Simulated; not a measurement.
# TiO2: magnetic order and moments

Aim, for TiO2: find which magnetic order is lowest.

Computed with an electronic-structure code (DFT r2SCAN, scalar-relativistic, plane waves, PAW for the base; runs at other levels say so in their headings and inputs, unless a step's input says otherwise).

1 further run of the same task is left out (set aside as unsound or not needed). Runs told in other sessions of the task aren't counted.

### Step 1. The system as given

It takes space group C2/c (No. 15, monoclinic). The conventional cell has a = 5.412 Å, b = 5.413 Å, c = 5.472 Å, α = 90.00°, β = 118.77°, γ = 90.00°. Around Ti (site symmetry 2) lie 6 O at 1.93 to 2.00 Å. O (site symmetry 1) is surrounded by 3 Ti at 1.93 to 2.00 Å.

Cell or atoms stand a little off a more symmetric structure (I4_1/amd at a tolerance of 0.3 Å), so results at this geometry aren't those of that ideal crystal.

As a file:

```
Ti O
1.0
     2.70603   -2.70666    0.00000
     2.70603    2.70666    0.00000
    -2.63353    0.00000    4.79664
Ti O
2 4
Direct
  0.13411 0.86589 0.25000
  0.86589 0.13411 0.75000
  0.33122 0.08876 0.66715
  0.66878 0.91124 0.33285
  0.91124 0.66878 0.83285
  0.08876 0.33122 0.16715
```

The structure comes from the Materials Project (structure only); it is used as listed.

### Step 2. The base input

The input, input.yaml:

```yaml
crystal:
  lattice:
    - [2.706034, -2.706655, 0.0]
    - [2.706034, 2.706655, 0.0]
    - [-2.633531, 0.0, 4.796637]
  atoms:
    - { symbol: Ti, position: [0.13411, 0.86589, 0.25] }
    - { symbol: Ti, position: [0.86589, 0.13411, 0.75] }
    - { symbol: O, position: [0.331221, 0.088755, 0.667149] }
    - { symbol: O, position: [0.668779, 0.911245, 0.332851] }
    - { symbol: O, position: [0.911245, 0.668779, 0.832851] }
    - { symbol: O, position: [0.088755, 0.331221, 0.167149] }
basis:
  ecutwfc: 500
kpoints:
  mp_grid: { grid: [8, 8, 6] }
hamiltonian:
  xc: r2scan
scf:
  occupations: { method: gaussian, width: 0.02 }
output:
  forces: true
  stress: true
  eigenvalues: true
  populations: true
  write_density: true
  write_potential: true
  elf: true
  volumetric_format: npy
```


### Step 3. Start: no spin polarisation, with U = 4 eV

input.yaml, as its differences from that of step 2:

```diff
@@ -18,4 +18,5 @@
   xc: r2scan
+  hubbard: { sites: [{ species: Ti, l: d, u_eff: 4.0 }] }
 scf:
-  occupations: { method: gaussian, width: 0.02 }
+  occupations: { method: gaussian, width: 0.05 }
 output:
@@ -24,6 +25 @@
   eigenvalues: true
-  populations: true
-  write_density: true
-  write_potential: true
-  elf: true
-  volumetric_format: npy
```

Launch:

```sh
$ dft run input.yaml --threads 1 --pin off --max-ram 2560MiB --backend cpu --events-out ev --progress --plain --runs-dir out
```

Output, shortened:

```text
Warning: RAYON_NUM_THREADS=1 ignored (pool sized by the plan → 1); use --threads N
Ti: projections on atomic orbitals take those of the free atom [Ne] 3s2 3p6 3d2 4s2, of charge +0.00 (hamiltonian.pseudopotentials.projection_atoms); the dataset's partial waves leave at most 4.1e-7 of an orbital's norm unspanned inside its sphere
O: projections on atomic orbitals take those of the free atom [He] 2s2 2p4, of charge +0.00 (hamiltonian.pseudopotentials.projection_atoms); the dataset's partial waves leave at most 1.9e-8 of an orbital's norm unspanned inside its sphere
[...]
Pseudopotentials: kind: paw
Pseudopotential: Ti, paw, valence charge 12, recommended cutoff 500 eV (meta_gga), Ti.paw
Pseudopotential: O, paw, valence charge 6, recommended cutoff 500 eV (meta_gga), O.paw
Functional definition: r2SCAN
[...]
Crystal: 6 atoms, lattice volume = 70.264 Å³
Basis set: ecut = 500 eV, 1741 PW (Γ), exchange–correlation on 120×120×160 points (64 copies of the dense FFT grid, shifted against one another)
Bands: 30, of which v1, the nominal top of the filled ones, is band 24 counted from 1 (23 counted from 0)
Symmetry: 4 space group operations
Space group: C2/c (ITA 15), of the structure as read, at distance tolerance 4.1e-5 Å
k-points: 114 of 384
[...]
SCF iter   1: F=—  HF=-7286.934435 eV  |F-HF|=—  |Δ(HF+E_count)|=         —  Δρ=1.02e-1  dr2=7.91e0  dr2_τ=1.08e0  ethr=3.10e-3  ⟨swp⟩=5.6  Hψ=13883  notcnv=0
[...]
SCF iter   9: F=-7286.155269 eV  HF=-7286.155269 eV  |F-HF|=1.65e-8  |Δ(HF+E_count)|=   2.02e-8  Δρ=6.39e-6  dr2=3.08e-8  dr2_τ=2.56e-9  ethr=2.08e-10  ⟨swp⟩=9.0  Hψ=16026  notcnv=0
[...]
SCF converged after 9 iterations
Free energy (F): -7286.155269 eV
[...]
E sigma→0 (E₀):  -7286.155269 eV
Fermi energy:    8.363433 eV
[...]
--- Forces (eV/Å), atoms counted from 1 ---
  atom   1  Ti     0.00000000     0.15937027     0.00000000
  atom   2  Ti     0.00000000    -0.15937027     0.00000000
  atom   3  O     -0.02681095    -0.01215188    -0.25771265
  atom   4  O      0.02681095     0.01215188     0.25771265
  atom   5  O      0.02681095    -0.01215188     0.25771265
  atom   6  O     -0.02681095     0.01215188    -0.25771265
[...]
--- Stress (GPa, compression-positive) ---
       -2.912614       0.000000       0.027695
        0.000000      -2.985329       0.000000
        0.027692       0.000000      -3.404057
  P = ⅓ Tr σ = -3.1007 GPa (-31.007 kbar)
--- Band table (eV; the first three rows and the last of 114) ---
[...]
Occupation matrices written to <dir>
```

It took 13 s on 1 thread of AMD EPYC 9R45 (Zen 5), shared host; peak memory 0.95 GiB.

Read-out: -1214.3592 eV/atom at zero smearing, pressure -3.10 GPa, largest force 0.259 eV/Å and a gap of 3.01 eV on the mesh.

### Step 4. Start: large parallel starting moments, with U = 4 eV

input.yaml, as its differences from that of step 3:

```diff
@@ -6,4 +6,4 @@
   atoms:
-    - { symbol: Ti, position: [0.13411, 0.86589, 0.25] }
-    - { symbol: Ti, position: [0.86589, 0.13411, 0.75] }
+    - { symbol: Ti, position: [0.13411, 0.86589, 0.25], spin: 2.5 }
+    - { symbol: Ti, position: [0.86589, 0.13411, 0.75], spin: 2.5 }
     - { symbol: O, position: [0.331221, 0.088755, 0.667149] }
@@ -25 +25,8 @@
   eigenvalues: true
+  populations: true
+  write_density: true
+  write_potential: true
+  elf: true
+  volumetric_format: npy
+magnetization:
+  spin_polarized: true
```

Launch:

```sh
$ dft run input.yaml --threads 1 --pin off --max-ram 2560MiB --backend cpu --events-out ev --progress --plain --runs-dir out
```

Output, shortened:

```text
Warning: where an SCF of this run starts from atoms to list the orders of its open shells, Ti (sites 0, 1, from 0) starts with 2.00 μB on its 3d shell, in the place of the 2.50 μB that the deck gives it: its open shells can hold no more by Hund's first rule. To start from spheres of the [...]
Warning: RAYON_NUM_THREADS=1 ignored (pool sized by the plan → 1); use --threads N
Ti: projections on atomic orbitals take those of the free atom [Ne] 3s2 3p6 3d2 4s2, of charge +0.00 (hamiltonian.pseudopotentials.projection_atoms); the dataset's partial waves leave at most 4.1e-7 of an orbital's norm unspanned inside its sphere
O: projections on atomic orbitals take those of the free atom [He] 2s2 2p4, of charge +0.00 (hamiltonian.pseudopotentials.projection_atoms); the dataset's partial waves leave at most 1.9e-8 of an orbital's norm unspanned inside its sphere
[...]
Pseudopotentials: kind: paw
Pseudopotential: Ti, paw, valence charge 12, recommended cutoff 500 eV (meta_gga), Ti.paw
Pseudopotential: O, paw, valence charge 6, recommended cutoff 500 eV (meta_gga), O.paw
Functional definition: r2SCAN
[...]
Crystal: 6 atoms, lattice volume = 70.264 Å³
[...]
WARN: the starting moments were not kept: the SCF closed with an absolute magnetisation of 7.6e-6 μB, where they sum to 5 μB in size (2 sites). That is at most 0.1 of that sum. Measured as dr2_m measures the in/out step, that magnetisation stands 9.8e-12 eV from none, at or under the [...]
Free energy (F): -7286.155269 eV
[...]
E sigma→0 (E₀):  -7286.155269 eV
Fermi energy:    8.363411 eV
[...]
--- Forces (eV/Å), atoms counted from 1 ---
  atom   1  Ti     0.00000000     0.15935323     0.00000000
  atom   2  Ti     0.00000000    -0.15935323     0.00000000
  atom   3  O     -0.02680650    -0.01215658    -0.25770590
  atom   4  O      0.02680650     0.01215658     0.25770590
  atom   5  O      0.02680650    -0.01215658     0.25770590
  atom   6  O     -0.02680650     0.01215658    -0.25770590
[...]
--- Stress (GPa, compression-positive) ---
       -2.912716       0.000000       0.027666
        0.000000      -2.985425       0.000000
        0.027663       0.000000      -3.404092
  P = ⅓ Tr σ = -3.1007 GPa (-31.007 kbar)
--- Band table (eV; the first three rows and the last of 228) ---
[...]
Occupation matrices written to <dir>
--- Löwdin populations: 6 sites ---
  site symbol       q [e]    m [muB]
     0     Ti     10.3872     0.0000
     1     Ti     10.3872     0.0000
     2      O      6.7578    -0.0000
     3      O      6.7578    -0.0000
     4      O      6.7578    -0.0000
     5      O      6.7578    -0.0000
  spilling = 0.004049 (of n_electrons = 48.000000)
```

Run time: 1.7 min. Hardware: 1 thread of AMD EPYC 9R45 (Zen 5), shared host; peak memory 1.4 GiB.

By site:

| atom | Löwdin electrons |
| --- | --- |
| Ti1 | 10.39 |
| Ti2 | 10.39 |
| O3 | 6.76 |
| O4 | 6.76 |
| O5 | 6.76 |
| O6 | 6.76 |

The Löwdin counts miss 0.19 of the 48 electrons, which the atomic orbitals do not span, so they are no charges.

Axes a, b and c in the maps are those of this run's conventional cell (a, b, c = 5.412, 5.413, 5.472 Å).

Density in a lattice plane of the grid's cell (edges 5.41 and 5.47 Å, at 0.121 of the third edge), which holds Ti and O.

Ten even steps from '0' (0.02 e/Å³) to '9' (9.76 e/Å³):
```
000000000000000000000000
011100000000000000000000
454200000000000000000002
886300000000000000000026
996200000000000000000269
862000000000000000000368
420000000000000000000245
000000000000000000000111
000000000000000000000000
000000000000000000000000
000000000000000000112210
000000000000000001345310
000000000000000013576410
000001111000000024664200
000013432000000023431000
000246642000000011110000
001467531000000000000000
001354310000000000000000
001221100000000000000000
000000000000000000000000
```
Columns run along the first of these edges and rows up along the second, over one cell in 24 and 20 even steps from the bottom left corner. Atoms in the plane (fractional): Ti at (1.00, 0.75), O at (0.79, 0.33), O at (0.21, 0.17).

ELF in the same plane.

Ten even steps from ' ' (0.00) to '@' (0.83):
```
..::::::::....                                  
--++++==::                          ......    ..
########--                          ....    ::++
----**##--                          ..    --****
  ::****::                              ::****::
--****--    ..                          --##**--
##++::    ....                          --######
--..    ......                          ::==++++
..                                  ....::::::::
==::                            ..::++########**
**--          ........        ..==##@@@@@@@@@@%%
**::      ::==++++++--..    ..==%%@@@@%%##@@@@@@
==..  ..==##%%%%%%##++::    --##@@@@##==++%%@@%%
..  ::++%%@@@@@@@@@@**::  ..++%%@@%%**++%%@@@@++
  ::**@@@@@@@@@@@@@@**::  ::**@@@@@@@@@@@@@@**::
..++@@@@%%++**%%@@%%++..  ::**@@@@@@@@@@%%++::  
==%%@@%%++==##@@@@##--    ::++##%%%%%%##==..  ..
**@@@@@@##%%@@@@%%==..    ..--++++++==::      ::
**%%@@@@@@@@@@##==..        ........          --
==**########++::..                            ::
```
Columns run along the first of these edges and rows up along the second, over one cell in 24 and 20 even steps from the bottom left corner. Atoms in the plane (fractional): Ti at (1.00, 0.75), O at (0.79, 0.33), O at (0.21, 0.17).

Both are smooth fields of the valence electrons: close to the nuclei they are not physical.

Outside the cores ELF peaks at 0.84 in the shell around O, 0.6 Å from O.

Result: -1214.3592 eV/atom at zero smearing, pressure -3.10 GPa, largest force 0.259 eV/Å and a gap of 3.01 eV on the mesh. The moments have vanished. The log warns that the starting moments were lost; that the state wasn't tested for a lower one.

### Step 5. Which state is lowest with U = 4 eV

All runs keep the base geometry. Energies are extrapolated to zero smearing. The moments by site are integrated in spheres around the atoms, sized by the neighbour distance.

| start | ends | energy above the lowest (meV/atom) | site moments (μB) | gap on the mesh (eV) | pressure (GPa) | CPU time |
| --- | --- | --- | --- | --- | --- | --- |
| no spin | non-magnetic (imposed) | 0.00 | none | 3.01 | -3.1 | 13 s |
| large parallel starting moments | non-magnetic | 0.00 | none over 0.05 | 3.01 | -3.1 | 1.7 min |

(Continued in part 2 of 2.)
